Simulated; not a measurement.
Geometry optimisation, DFT PBE, scalar-relativistic, plane waves, PAW.

The input (input.yaml):

```yaml
crystal:
  lattice:
    - [5.70948, 0.0, 0.0]
    - [-2.85474, 4.944555, 0.0]
    - [0.0, 0.0, 15.20207]
  atoms:
    - { symbol: W, position: [0.0, 0.0, 0.0657805] }
    - { symbol: C, position: [0.3333333, 0.1666667, 0.1579186] }
    - { symbol: W, position: [0.0, 0.0, 0.2500567] }
    - { symbol: C, position: [0.3333333, 0.1666667, 0.3421948] }
    - { symbol: W, position: [0.0, 0.5, 0.0657805] }
    - { symbol: C, position: [0.3333333, 0.6666667, 0.1579186] }
    - { symbol: W, position: [0.0, 0.5, 0.2500567] }
    - { symbol: C, position: [0.3333333, 0.6666667, 0.3421948] }
    - { symbol: W, position: [0.5, 0.0, 0.0657805] }
    - { symbol: C, position: [0.8333333, 0.1666667, 0.1579186] }
    - { symbol: W, position: [0.5, 0.0, 0.2500567] }
    - { symbol: C, position: [0.8333333, 0.1666667, 0.3421948] }
    - { symbol: W, position: [0.5, 0.5, 0.0657805] }
    - { symbol: C, position: [0.8333333, 0.6666667, 0.1579186] }
    - { symbol: W, position: [0.5, 0.5, 0.2500567] }
    - { symbol: C, position: [0.8333333, 0.6666667, 0.3421948] }
    - { symbol: Si, position: [0.6622764, 0.8289655, 0.4086332] }
    - { symbol: H, position: [0.9514616, 1.0404378, 0.4232364] }
    - { symbol: H, position: [0.4508061, 0.9066731, 0.4232364] }
    - { symbol: H, position: [0.5845615, 0.5397856, 0.4232364] }
basis:
  ecutwfc: 420.0
kpoints:
  mp_grid: { grid: [3, 3, 1] }
hamiltonian:
  xc: pbe
  pseudopotentials: { kind: paw, paw: { folder: soft_1 } }
scf:
  occupations: { method: gaussian, width: 0.05 }
  lower_state_search: "off"
relax:
  f_tol: 0.03
  max_steps: 60
  adjacent_minimum: "off"
  constraints: [{ sites: [0, 4, 8, 12] }]
output:
  write_density: true
  write_potential: true
  elf: true
  volumetric_format: npy
```

Run as:

```bash
$ dft run input.yaml --threads 2 --pin off --max-ram 5120MiB --backend cpu --events-out ev --progress --plain --runs-dir out
```

Task: Where does it end, and by what steps?

Result: The run converged. The force dipped under the threshold on the way, but the program's further checks kept it going. Limits of this set-up: coarse k mesh, thin slab, slab without dipole correction, odd electron count without spin. After 15 steps the energy has fallen by 8.002 eV; H20 moved furthest, 1.61 Å. Parted: Si17–H18 (1.50 → 2.21 Å), Si17–H19 (1.50 → 2.21 Å), Si17–H20 (1.50 → 2.21 Å). Joined: C8–H19 (1.71 → 1.09 Å), C12–H18 (1.73 → 1.09 Å), C16–H20 (1.74 → 1.09 Å).

| step | energy less start (eV) | largest force component (eV/Å) | accepted |
| --- | --- | --- | --- |
| 0 | 0.0000 | 4.614 | yes |
| 1 | -1.9980 | 1.304 | yes |
| 2 | -2.7429 | 1.168 | yes |
| 3 | -3.6201 | 1.924 | yes |
| 4 | -4.7995 | 1.647 | yes |
| 5 | -5.4624 | 3.104 | yes |
| 6 | -6.4847 | 1.622 | yes |
| 7 | -7.1258 | 1.603 | yes |
| 8 | -7.5954 | 1.096 | yes |
| 9 | -7.8449 | 0.619 | yes |
| 10 | -7.9658 | 0.387 | yes |
| 11 | -7.9985 | 0.150 | yes |
| 12 | -7.9993 | 0.141 | yes |
| 13 | -8.0009 | 0.171 | yes |
| 14 | -8.0020 | 0.015 | yes |
| 15 | -8.0020 | 0.015 | yes |

```xyz
20
Lattice="5.7095 0.0000 0.0000 -2.8547 4.9446 0.0000 0.0000 0.0000 15.2021" Properties=species:S:1:pos:R:3
W 0.000 0.000 1.000
C 1.427 0.824 2.354
W 0.020 0.011 3.872
C 1.428 0.824 5.043
W -1.427 2.472 1.000
C 0.001 3.297 2.349
W -1.428 2.472 3.779
C -0.047 3.269 5.207
W 2.855 0.000 1.000
C 4.282 0.823 2.349
W 2.835 0.011 3.872
C 4.282 0.878 5.207
W 1.427 2.472 1.000
C 2.854 3.297 2.349
W 1.427 2.450 3.872
C 2.902 3.269 5.207
Si 1.427 4.120 6.125
H 1.427 6.332 6.171
H -0.489 3.015 6.171
H 3.342 3.014 6.170
```

Whether the end is a true minimum wasn't checked by a vibrational analysis.

Time of the run: 2.6 min on 2 threads of Arm Neoverse V2, with other jobs on the host, peak memory 0.88 GiB.
